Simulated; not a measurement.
# Ga₂PH (triplet): one geometry, many settings

What do other methods and options give for Ga₂PH (triplet) at this geometry, and how long do they take?

Method: the settings change from run to run; program: unnamed code, Gaussian basis.

16 further runs of the same task are left out: 7 that didn't finish, 9 set aside as unsound or not needed. Runs told in other sessions of the task aren't counted.

### Step 1. The geometry

The geometry is a PBE0/def2-TZVP stationary point (not a proven minimum) of the parent state, kept for this charge and spin. No spin-orbit coupling is included. The filled d shell of Ga may be among the frozen orbitals whatever the setting's name suggests.

4 atoms, charge 0, spin multiplicity 3.

Atoms are counted from 1 here; the program's logs count them from 0.

Bond lengths: Ga1–P3 2.384 Å, Ga2–P3 2.096 Å, Ga2–H4 1.548 Å. Angles: P3–Ga2–H4 177.0°, Ga1–P3–Ga2 95.5°.

### Step 2. BCCD on ROHF/cc-pVDZ

The input, in.yaml:

```yaml
crystal:
  periodic: [false, false, false]
  atoms:
    - {symbol: Ga, position_ang: [0.000000, 0.266084, 1.711450]}
    - {symbol: Ga, position_ang: [0.000000, 0.262906, -1.608935]}
    - {symbol: P, position_ang: [0.000000, -1.233398, -0.141295]}
    - {symbol: H, position_ang: [0.000000, 1.309756, -2.749404]}
basis:
  gaussian: {orbitals: cc-pVDZ}
magnetization: {spin_polarized: false, initial_magnetization: 2}
correlation: {method: bccd, electrons: outside_noble_gas}
scf: {omitted_lower_state_checks: [cluster_reference]}
output: {forces: true}
```

Launch:

```console
$ dft run in.yaml --threads 1 --pin off --events-out ev --progress --plain --max-ram 2393MiB
```

Standard output, cut to the lines that bear on the results:

```text
Functional definition: HF
  name "HF"
  cite "Fock, Z. Phys. 61, 126 (1930) doi:10.1007/BF01340294"
  parent pbe
[...]
882 factors; integrals over basis functions are off by at most 7.9e-4 eV
[...]
mean field -113952.97444432 eV, -4187.6945707283 hartree, gradient 2.3e-6 eV, S^2 2.000000; 16 other end points of the search recorded, 0 dependent functions left out
33 core orbitals not correlated: weight in the atoms' cores, before any rotation towards them, 0.995 or more for the frozen orbitals, at most 0.004 for the correlated occupied ones
reference -113952.97444432 eV, -4187.6945707283 hartree; 7, 5 occupied and 37, 39 virtual orbitals, 882 factors
second order -5.58203206 eV of doubles, -0.06415001 eV of singles
cycle   1  -6.12902531 eV  change   -4.8e-1 eV  update   1.0e-1
[...]
cycle  23  -6.49929849 eV  change   -1.1e-7 eV  update   1.3e-7
[...]
Total energy: -113959.47374281 eV, -4187.9334155426 hartree
Atom 0 at     0.000000     0.266084     1.711450 Å, force    -0.000000     0.381524    -0.797285 eV/Å
Atom 1 at     0.000000     0.262906    -1.608935 Å, force    -0.000000     1.843920    -0.641195 eV/Å
Atom 2 at     0.000000    -1.233398    -0.141295 Å, force    -0.000000    -2.404151     1.560571 eV/Å
Atom 3 at     0.000000     1.309756    -2.749404 Å, force     0.000000     0.178707    -0.122091 eV/Å
Dipole moment:     0.000000     0.221962    -0.143866 e Å
Checks for a lower state left out: cluster_reference
```

It took 42 s on 1 thread of Arm Neoverse V1, shared host; peak memory 0.31 GiB.

From the report: correlation -6.4993 eV; largest double amplitude 0.06.

### Step 3. MRCISD+Q(4,5)/STO-3G

in.yaml: that of step 2 with these lines changed.

```diff
@@ -8,6 +8,4 @@
 basis:
-  gaussian: {orbitals: cc-pVDZ}
+  gaussian: {orbitals: STO-3G}
 magnetization: {spin_polarized: false, initial_magnetization: 2}
-correlation: {method: bccd, electrons: outside_noble_gas}
-scf: {omitted_lower_state_checks: [cluster_reference]}
-output: {forces: true}
+correlation: {method: fic_mrcisd_q, electrons: outside_noble_gas, active_space: {window: {electrons: 4, orbitals: 5}}}
```

Launched as before.

Standard output, cut to the lines that bear on the results:

```text
Functional definition: HF
  name "HF"
  cite "Fock, Z. Phys. 61, 126 (1930) doi:10.1007/BF01340294"
  parent pbe
[...]
462 factors; integrals over basis functions are off by at most 5.7e-5 eV
[...]
mean field -112638.48193384 eV, -4139.3878619635 hartree, gradient 1.9e-6 eV, S^2 2.000000; 23 other end points of the search recorded, 0 dependent functions left out
reference -112638.48193384 eV, -4139.3878619635 hartree; 40, 38 occupied and 6, 8 virtual orbitals, 462 factors
state -112639.71753446 eV, -4139.4332694486 hartree
contracted CI cycle   1: correlation 0.00000000 eV, 0.0000000000 hartree, residual 9.42e0 eV
contracted CI cycle   2: correlation -2.95452209 eV, -0.1085766840 hartree, residual 2.33e0 eV
contracted CI cycle   3: correlation -3.17877243 eV, -0.1168177321 hartree, residual 7.51e-1 eV
[...]
contracted CI cycle   3: correlation -2.43844321 eV, -0.0896111352 hartree, residual 7.30e-1 eV
contracted CI cycle   4: correlation -2.46056437 eV, -0.0904240726 hartree, residual 2.59e-1 eV
contracted CI cycle   5: correlation -2.46377833 eV, -0.0905421835 hartree, residual 1.00e-1 eV
contracted CI cycle   6: correlation -2.46427611 eV, -0.0905604766 hartree, residual 4.41e-2 eV
contracted CI cycle   7: correlation -2.46436543 eV, -0.0905637592 hartree, residual 1.73e-2 eV
contracted CI cycle   8: correlation -2.46437793 eV, -0.0905642184 hartree, residual 5.90e-3 eV
contracted CI cycle   9: correlation -2.46437952 eV, -0.0905642769 hartree, residual 2.33e-3 eV
contracted CI cycle  10: correlation -2.46437977 eV, -0.0905642863 hartree, residual 9.22e-4 eV
state -112638.37817973 eV, -4139.3840490703 hartree; corrected -112641.12193373 eV, -4139.4848801700 hartree
state -112639.71753446 eV, -4139.4332694486 hartree; corrected -112643.39131091 eV, -4139.5682782430 hartree
Total energy: -112643.39131091 eV, -4139.5682782430 hartree
```

Wall time 73 s (1 thread of Arm Neoverse V1, shared host).

From the report: 52 determinants; active occupations 1.65, 1.00, 1.00, 0.35, 0.00.

### Step 4. CISD/cc-pVDZ

in.yaml: that of step 3 with these lines changed.

```diff
@@ -8,4 +8,5 @@
 basis:
-  gaussian: {orbitals: STO-3G}
+  gaussian: {orbitals: cc-pVDZ}
 magnetization: {spin_polarized: false, initial_magnetization: 2}
-correlation: {method: fic_mrcisd_q, electrons: outside_noble_gas, active_space: {window: {electrons: 4, orbitals: 5}}}
+correlation: {active_space: {ras: {orbitals: [5, 2, 37], electrons: 12, max_holes: 2, max_particles: 2}, fixed_orbitals: true}}
+accuracy: high
```

Launched as before.

Standard output, cut to the lines that bear on the results:

```text
Functional definition: HF
  name "HF"
  cite "Fock, Z. Phys. 61, 126 (1930) doi:10.1007/BF01340294"
  parent pbe
[...]
1626 factors; integrals over basis functions are off by at most 4.4e-9 eV
[...]
mean field -113952.97465128 eV, -4187.6945783342 hartree, gradient 2.8e-8 eV, S^2 2.000000; 16 other end points of the search recorded, 0 dependent functions left out
reference -113952.97465128 eV, -4187.6945783342 hartree; 40, 38 occupied and 37, 39 virtual orbitals, 1626 factors
state -113958.75466462 eV, -4187.9069899064 hartree
Total energy: -113958.75466462 eV, -4187.9069899064 hartree
```

Wall time 39 s (1 thread of Arm Neoverse V1, shared host); peak memory 0.28 GiB.

From the report: 156,594 determinants.

### Step 5. The runs in one table

Where basis and cores are those of an earlier UCCSDT(Q)/cc-pVDZ run (-113959.9317 eV), and the records show the same count of frozen orbitals and kind of state, the miss against it is given; a blank cell means that this couldn't be shown.

```tsv
level	correlated	functions	energy (eV)	from UCCSDT(Q) (meV)	time
BCCD on ROHF/cc-pVDZ	outside noble gas	77	-113959.4737	458.0	42 s
MRCISD+Q(4,5)/STO-3G	outside noble gas	46	-112643.3913		73 s
CISD/cc-pVDZ	outside noble gas	77	-113958.7547	1177.1	39 s
```

### Step 6. Results

| quantity | value |
| --- | --- |
| runs | 3 |
| quickest | CISD/cc-pVDZ, 39 s |
| slowest | MRCISD+Q(4,5)/STO-3G, 73 s |

What this shows: The times lie within a factor of two. Among the correlated runs with a miss given, it spans +458 to +1177 meV.
